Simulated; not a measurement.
# MoP4: properties at the relaxed cell, part 2 of 4

The task, for MoP4: relax it again with other functionals.

DFT PBE, scalar-relativistic, plane waves, PAW. Steps at another level of theory say so in their titles or inputs.

### Step 3. Variant: basis.precision f64, n_extra_bands 8, lower_state_search off, eigensolver.kind davidson

Contents of input.yaml:

```yaml
crystal:
  lattice:
    - [2.6469024056, -5.5574694695, 0.0045739157]
    - [2.6469024056, 5.5574694695, 0.0045739157]
    - [-2.034729026, 0.0, 5.4080663286]
  atoms:
    - { symbol: Mo, position: [0.9420206119, 0.0579793881, 0.25] }
    - { symbol: Mo, position: [0.0579793881, 0.9420206119, 0.75] }
    - { symbol: P, position: [0.1830026545, 0.374156658, 0.6820383584] }
    - { symbol: P, position: [0.625843342, 0.8169973455, 0.8179616416] }
    - { symbol: P, position: [0.8169973455, 0.625843342, 0.3179616416] }
    - { symbol: P, position: [0.374156658, 0.1830026545, 0.1820383584] }
    - { symbol: P, position: [0.0567876795, 0.497352826, 0.1900592353] }
    - { symbol: P, position: [0.502647174, 0.9432123205, 0.3099407647] }
    - { symbol: P, position: [0.9432123205, 0.502647174, 0.8099407647] }
    - { symbol: P, position: [0.497352826, 0.0567876795, 0.6900592353] }
basis:
  ecutwfc: 420
  precision: f64
kpoints:
  mp_grid: { grid: [8, 8, 8] }
hamiltonian:
  xc: pbesol
scf:
  occupations: { method: gaussian, width: 0.1 }
  n_extra_bands: 8
  lower_state_search: "off"
  eigensolver: { kind: davidson }
output:
  forces: true
  eigenvalues: true
  stress: true
```

Launch:

```sh
> dft run input.yaml --threads 2 --pin off --max-ram 5120MiB --backend cpu --events-out ev --progress --plain --runs-dir out
```

Output, cut to the lines that bear on the results:

```text
Warning: RAYON_NUM_THREADS=2 ignored (pool sized by the plan → 2); use --threads N
scf.n_extra_bands = 8 over 34 filled bands (N_el = 68.0): the run solves 42 bands
[...]
Pseudopotentials: kind: paw
Pseudopotential: Mo, paw, valence charge 14, recommended cutoff 420 eV (normal), Mo.paw
Pseudopotential: P, paw, valence charge 5, recommended cutoff 420 eV (normal), P.paw
Functional definition: PBEsol
[...]
Crystal: 10 atoms, lattice volume = 159.210 Å³
[...]
  atom   5  P      0.00116947     0.00187591    -0.00064791
  atom   6  P     -0.00116947     0.00187591     0.00064791
  atom   7  P      0.00060119    -0.00186479    -0.00064405
  atom   8  P     -0.00060119    -0.00186479     0.00064405
[...]
--- Stress (GPa, compression-positive) ---
       -0.009538       0.000000       0.009627
        0.000000      -0.013697      -0.000000
        0.009627      -0.000000      -0.004958
  P = ⅓ Tr σ = -0.0094 GPa (-0.094 kbar)
--- Band table (eV; the first three rows and the last of 150) ---
[...]
```

It took 44 s on 2 threads of Arm Neoverse V2, shared host; peak memory 0.86 GiB.

```csv
run,ending,energy change,pressure (GPa),gap (eV),force (eV/Å),cycles,time
step 2,converged,0,0.0,0.00,0.00,-,3.2 min
variant,converged,0.0 meV/atom,0.0,0.00,0.00,8,44 s
```

The changed input (arithmetic precision, band count, search for lower states and solver) leaves the energy the same to the digits printed.

(Part 2 of 4 ends here.)
